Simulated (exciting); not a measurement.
# Hf (Im-3m) in exciting: equation of state

How stiff is Hf in PBE, and what volume does it want? The cell is scaled to several volumes.

Everything below comes from runs of exciting sodium. Logs are shortened: lines on timing, memory, paths and dates and some standing lists are left out, and cuts for length are marked.

## Step 1: The structure

Symmetry: Im-3m, No. 229, cubic system. Conventional cell: a = 3.610 Å, b = 3.610 Å, c = 3.610 Å, α = 90.00°, β = 90.00°, γ = 90.00°. Hf (site symmetry m-3m) is surrounded by 8 Hf at 3.13 Å.

This isn't the form of Hf at room conditions, which is hcp.

## Step 2: Equation of state, PBE, 22.11 Å³/atom (volume scaled by 0.94)

input.xml reads:

```xml
<input>
  <title>Hf</title>
  <structure speciespath="./" tshift="false">
    <crystal scale="1">
      <basevect>-3.341324776974 3.341324776974 3.341324776974</basevect>
      <basevect>3.341324776974 -3.341324776974 3.341324776974</basevect>
      <basevect>3.341324776974 3.341324776974 -3.341324776974</basevect>
    </crystal>
    <species speciesfile="Hf.xml" rmt="2.3">
      <atom coord="0.000000000000 0.000000000000 0.000000000000"/>
    </species>
  </structure>
  <groundstate do="fromscratch" ngridk="10 10 10" rgkmax="9" gmaxvr="14" lmaxapw="10" lmaxmat="10" lmaxvr="8" xctype="GGA_PBE" stype="Fermi Dirac" swidth="0.00183747" nempty="12" ValenceRelativity="iora*" epsengy="1e-05" epspot="1e-05" maxscl="60" outputlevel="normal"/>
</input>
```

Potentials or basis: all-electron LAPW+lo, shipped species files, valence relativity iora*.

Run with:

```bash
$ OMP_NUM_THREADS=1 exciting_smp
```

INFO.OUT:

```text
================================================================================
EXCITING SODIUM started
[... 10 lines left out ...]

 Lattice vectors (cartesian) :
     -3.3413247770      3.3413247770      3.3413247770
      3.3413247770     -3.3413247770      3.3413247770
      3.3413247770      3.3413247770     -3.3413247770

 Reciprocal lattice vectors (cartesian) :
      0.0000000000      0.9402236727      0.9402236727
      0.9402236727      0.0000000000      0.9402236727
      0.9402236727      0.9402236727      0.0000000000

 Unit cell volume                           :     149.2162305352
 Brillouin zone volume                      :       1.6623541055

 Species :    1 (Hf)
     parameters loaded from                 :    Hf.xml
     name                                   :    hafnium
     nuclear charge                         :     -72.00000000
     electronic charge                      :      72.00000000
     atomic mass                            :  325367.36570000
     muffin-tin radius                      :       2.30000000
     # of radial points in muffin-tin       :     450

     atomic positions (lattice) :
       1 :   0.00000000  0.00000000  0.00000000

 Total number of atoms per unit cell        :       1

 Spin treatment                             :    spin-unpolarised

 Number of Bravais lattice symmetries       :      48
 Number of crystal symmetries               :      48

 k-point grid                               :      10   10   10
 Total number of k-points                   :      47
 k-point set is reduced with crystal symmetries

 R^MT_min * |G+k|_max (rgkmax)              :       9.00000000
 Species with R^MT_min                      :       1 (Hf)
 Maximum |G+k| for APW functions            :       3.91304348
 Maximum |G| for potential and density      :      14.00000000

 G-vector grid sizes                        :      27    27    27
 Total number of G-vectors                  :    6819

 Maximum angular momentum used for
     APW functions                          :      10
     computing H and O matrix elements      :      10
     potential and density                  :       8
     inner part of muffin-tin               :       2

 Total nuclear charge                       :     -72.00000000
 Total electronic charge                    :      72.00000000
 Total core charge                          :      46.00000000
 Total valence charge                       :      26.00000000

 Number of empty states                     :      12
 Total number of valence states             :      26

 Maximum Hamiltonian size                   :     191
 Maximum number of plane-waves              :     164
 Total number of local-orbitals             :      27

 Exchange-correlation type                  :      20
[... 23 lines left out ...]
+ SCF iteration number :    1                                                  +
++++++++++++++++++++++++++++++++++++++++++++++++++++++++++++++++++++++++++++++++
 Total energy                               :    -15087.78165447
 _______________________________________________________________
 Fermi energy                               :         0.39277753
 Kinetic energy                             :     16895.64814609
 Coulomb energy                             :    -31673.70089020
 Exchange energy                            :      -305.39490562
 Correlation energy                         :        -4.33400474

 DOS at Fermi energy (states/Ha/cell)       :        43.37191165

 Electron charges :
     core                                   :        46.00000000
     core leakage                           :         0.00001597
     valence                                :        26.00000000
     interstitial                           :         2.90786575
     charge in muffin-tin spheres :
                  atom     1    Hf          :        69.09213425
     total charge in muffin-tins            :        69.09213425
     total charge                           :        72.00000000

++++++++++++++++++++++++++++++++++++++++++++++++++++++++++++++++++++++++++++++++
+ SCF iteration number :    2                                                  +
++++++++++++++++++++++++++++++++++++++++++++++++++++++++++++++++++++++++++++++++
 Total energy                               :    -15095.45095686
 _______________________________________________________________
 Fermi energy                               :         0.39059669
 Kinetic energy                             :     16891.22458356
 Coulomb energy                             :    -31676.79354449
 Exchange energy                            :      -305.54670716
 Correlation energy                         :        -4.33528877

 DOS at Fermi energy (states/Ha/cell)       :        43.25182560

 Electron charges :
     core                                   :        46.00000000
     core leakage                           :         0.00001557
     valence                                :        26.00000000
     interstitial                           :         2.86887347
     charge in muffin-tin spheres :
                  atom     1    Hf          :        69.13112653
     total charge in muffin-tins            :        69.13112653
     total charge                           :        72.00000000

 RMS change in effective potential (target) :  0.340213E-01  ( 0.100000E-04)
 Absolute change in total energy   (target) :   7.66930      ( 0.100000E-04)
 Charge distance                   (target) :  0.152603E-02  ( 0.100000E-04)

++++++++++++++++++++++++++++++++++++++++++++++++++++++++++++++++++++++++++++++++
+ SCF iteration number :    3                                                  +
++++++++++++++++++++++++++++++++++++++++++++++++++++++++++++++++++++++++++++++++
 Total energy                               :    -15097.27160804
 _______________________________________________________________
 Fermi energy                               :         0.38970654
 Kinetic energy                             :     16889.83303757
 Coulomb energy                             :    -31677.19053503
 Exchange energy                            :      -305.57856285
 Correlation energy                         :        -4.33554773

 DOS at Fermi energy (states/Ha/cell)       :        43.36978944

 Electron charges :
     core                                   :        46.00000000
     core leakage                           :         0.00001547
     valence                                :        26.00000000
     interstitial                           :         2.84920265
     charge in muffin-tin spheres :
                  atom     1    Hf          :        69.15079735
     total charge in muffin-tins            :        69.15079735
     total charge                           :        72.00000000
[... 194 lines left out ...]
++++++++++++++++++++++++++++++++++++++++++++++++++++++++++++++++++++++++++++++++
+ SCF iteration number :   11                                                  +
++++++++++++++++++++++++++++++++++++++++++++++++++++++++++++++++++++++++++++++++
 Total energy                               :    -15097.82752032
 _______________________________________________________________
 Fermi energy                               :         0.38894804
 Kinetic energy                             :     16888.83622230
 Coulomb energy                             :    -31676.74608132
 Exchange energy                            :      -305.58209720
 Correlation energy                         :        -4.33556410

 DOS at Fermi energy (states/Ha/cell)       :        43.37850809

 Electron charges :
     core                                   :        46.00000000
     core leakage                           :         0.00001542
     valence                                :        26.00000000
     interstitial                           :         2.82541946
     charge in muffin-tin spheres :
                  atom     1    Hf          :        69.17458054
     total charge in muffin-tins            :        69.17458054
     total charge                           :        72.00000000

 RMS change in effective potential (target) :  0.287554E-08  ( 0.100000E-04)
 Absolute change in total energy   (target) :  0.663622E-05  ( 0.100000E-04)
 Charge distance                   (target) :  0.291900E-08  ( 0.100000E-04)

++++++++++++++++++++++++++++++++++++++++++++++++++++++++++++++++++++++++++++++++
+ SCF iteration number :   12                                                  +
++++++++++++++++++++++++++++++++++++++++++++++++++++++++++++++++++++++++++++++++
 Total energy                               :    -15097.82752048
 _______________________________________________________________
 Fermi energy                               :         0.38894804
 Kinetic energy                             :     16888.83622225
 Coulomb energy                             :    -31676.74608144
 Exchange energy                            :      -305.58209720
 Correlation energy                         :        -4.33556410

 DOS at Fermi energy (states/Ha/cell)       :        43.37850718

 Electron charges :
     core                                   :        46.00000000
     core leakage                           :         0.00001542
     valence                                :        26.00000000
     interstitial                           :         2.82541946
     charge in muffin-tin spheres :
                  atom     1    Hf          :        69.17458054
     total charge in muffin-tins            :        69.17458054
     total charge                           :        72.00000000

 RMS change in effective potential (target) :  0.803615E-09  ( 0.100000E-04)
 Absolute change in total energy   (target) :  0.166889E-06  ( 0.100000E-04)
 Charge distance                   (target) :  0.218929E-09  ( 0.100000E-04)

++++++++++++++++++++++++++++++++++++++++++++++++++++++++++++++++++++++++++++++++
| Convergency criteria checked for the last 2 iterations                       +
| Convergence targets achieved. Performing final SCF iteration                 +
++++++++++++++++++++++++++++++++++++++++++++++++++++++++++++++++++++++++++++++++
 Total energy                               :    -15097.82752096
 _______________________________________________________________
 Fermi energy                               :         0.38894804
 Kinetic energy                             :     16888.83622206
 Coulomb energy                             :    -31676.74608170
 Exchange energy                            :      -305.58209721
 Correlation energy                         :        -4.33556410

 DOS at Fermi energy (states/Ha/cell)       :        43.37850707

 Electron charges :
     core                                   :        46.00000000
     core leakage                           :         0.00001542
     valence                                :        26.00000000
     interstitial                           :         2.82541946
     charge in muffin-tin spheres :
                  atom     1    Hf          :        69.17458054
     total charge in muffin-tins            :        69.17458054
     total charge                           :        72.00000000

++++++++++++++++++++++++++++++++++++++++++++++++++++++++++++++++++++++++++++++++
[... 12 lines left out ...]
| EXCITING SODIUM stopped                                                      =
================================================================================
```

Wall time 31 s (1 thread of Arm Neoverse V1, shared host); peak memory 0.1 GiB.

Results:

- Free energy: -410832.8296 eV
- Band gap on the k mesh: none (metal or under the smearing width)
- All electrons inside the program's atomic spheres: Hf 69.17 (radii Hf 2.3 bohr)

Caveat: the log's total energy holds no entropy term; the free energy is that total less TS from the occupations.

## Step 3: Equation of state, PBE, 22.58 Å³/atom (volume scaled by 0.96)

Edit input.xml of step 2 so:

```diff
@@ -4,5 +4,5 @@
     <crystal scale="1">
-      <basevect>-3.341324776974 3.341324776974 3.341324776974</basevect>
-      <basevect>3.341324776974 -3.341324776974 3.341324776974</basevect>
-      <basevect>3.341324776974 3.341324776974 -3.341324776974</basevect>
+      <basevect>-3.364856008560 3.364856008560 3.364856008560</basevect>
+      <basevect>3.364856008560 -3.364856008560 3.364856008560</basevect>
+      <basevect>3.364856008560 3.364856008560 -3.364856008560</basevect>
     </crystal>
```

Potentials or basis: all-electron LAPW+lo, shipped species files, valence relativity iora*.

Run with:

```bash
$ OMP_NUM_THREADS=1 exciting_smp
```

Run time: 32 s. Hardware: 1 thread of Arm Neoverse V1, shared host; peak memory 0.1 GiB.

Results (log left out):

```yaml
Free_energy: -410832.8292 eV
Band_gap_on_the_k_mesh: none (metal or under the smearing width)
All_electrons_inside_the_program's_atomic_spheres: Hf 69.15 (radii Hf 2.3 bohr)
```

Caveat: the log's total energy holds no entropy term; the free energy is that total less TS from the occupations.

## Step 4: Equation of state, PBE, 23.05 Å³/atom (volume scaled by 0.98)

Edit input.xml of step 3 so:

```diff
@@ -4,5 +4,5 @@
     <crystal scale="1">
-      <basevect>-3.364856008560 3.364856008560 3.364856008560</basevect>
-      <basevect>3.364856008560 -3.364856008560 3.364856008560</basevect>
-      <basevect>3.364856008560 3.364856008560 -3.364856008560</basevect>
+      <basevect>-3.388062645292 3.388062645292 3.388062645292</basevect>
+      <basevect>3.388062645292 -3.388062645292 3.388062645292</basevect>
+      <basevect>3.388062645292 3.388062645292 -3.388062645292</basevect>
     </crystal>
```

Run with:

```bash
$ OMP_NUM_THREADS=1 exciting_smp
```

It took 32 s on 1 thread of Arm Neoverse V1, shared host; peak memory 0.1 GiB.

Results (log left out):

```
Free energy                                       : -410832.8223 eV
Band gap on the k mesh                            : none (metal or under the smearing width)
All electrons inside the program's atomic spheres : Hf 69.13 (radii Hf 2.3 bohr)
```

Caveat: the log's total energy holds no entropy term; the free energy is that total less TS from the occupations.

## Step 5: Equation of state, PBE, 23.52 Å³/atom

Edit input.xml of step 4 so:

```diff
@@ -4,5 +4,5 @@
     <crystal scale="1">
-      <basevect>-3.388062645292 3.388062645292 3.388062645292</basevect>
-      <basevect>3.388062645292 -3.388062645292 3.388062645292</basevect>
-      <basevect>3.388062645292 3.388062645292 -3.388062645292</basevect>
+      <basevect>-3.410955654950 3.410955654950 3.410955654950</basevect>
+      <basevect>3.410955654950 -3.410955654950 3.410955654950</basevect>
+      <basevect>3.410955654950 3.410955654950 -3.410955654950</basevect>
     </crystal>
```

Run with:

```bash
$ OMP_NUM_THREADS=1 exciting_smp
```

Run time: 33 s. Hardware: 1 thread of Arm Neoverse V1, shared host; peak memory 0.1 GiB.

Results (log left out):

```
Free energy                                       : -410832.8104 eV
Band gap on the k mesh                            : none (metal or under the smearing width)
All electrons inside the program's atomic spheres : Hf 69.11 (radii Hf 2.3 bohr)
```

Caveat: the log's total energy holds no entropy term; the free energy is that total less TS from the occupations.

## Step 6: Equation of state, PBE, 23.99 Å³/atom (volume scaled by 1.02)

Edit input.xml of step 5 so:

```diff
@@ -4,5 +4,5 @@
     <crystal scale="1">
-      <basevect>-3.410955654950 3.410955654950 3.410955654950</basevect>
-      <basevect>3.410955654950 -3.410955654950 3.410955654950</basevect>
-      <basevect>3.410955654950 3.410955654950 -3.410955654950</basevect>
+      <basevect>-3.433545423658 3.433545423658 3.433545423658</basevect>
+      <basevect>3.433545423658 -3.433545423658 3.433545423658</basevect>
+      <basevect>3.433545423658 3.433545423658 -3.433545423658</basevect>
     </crystal>
```

Potentials or basis: all-electron LAPW+lo, shipped species files, valence relativity iora*.

Run with:

```bash
$ OMP_NUM_THREADS=1 exciting_smp
```

Wall time 33 s (1 thread of Arm Neoverse V1, shared host); peak memory 0.1 GiB.

Results (log left out):

- Free energy: -410832.7932 eV
- Band gap on the k mesh: none (metal or under the smearing width)
- All electrons inside the program's atomic spheres: Hf 69.10 (radii Hf 2.3 bohr)

Caveat: the log's total energy holds no entropy term; the free energy is that total less TS from the occupations.

## Step 7: Equation of state, PBE, 24.46 Å³/atom (volume scaled by 1.04)

Edit input.xml of step 6 so:

```diff
@@ -4,5 +4,5 @@
     <crystal scale="1">
-      <basevect>-3.433545423658 3.433545423658 3.433545423658</basevect>
-      <basevect>3.433545423658 -3.433545423658 3.433545423658</basevect>
-      <basevect>3.433545423658 3.433545423658 -3.433545423658</basevect>
+      <basevect>-3.455841797834 3.455841797834 3.455841797834</basevect>
+      <basevect>3.455841797834 -3.455841797834 3.455841797834</basevect>
+      <basevect>3.455841797834 3.455841797834 -3.455841797834</basevect>
     </crystal>
```

Run with:

```bash
$ OMP_NUM_THREADS=1 exciting_smp
```

Run time: 33 s. Hardware: 1 thread of Arm Neoverse V1, shared host; peak memory 0.1 GiB.

Results (log left out):

- Free energy: -410832.7714 eV
- Band gap on the k mesh: none (metal or under the smearing width)
- All electrons inside the program's atomic spheres: Hf 69.08 (radii Hf 2.3 bohr)

Caveat: the log's total energy holds no entropy term; the free energy is that total less TS from the occupations.

(Part 1 of 2 ends here.)
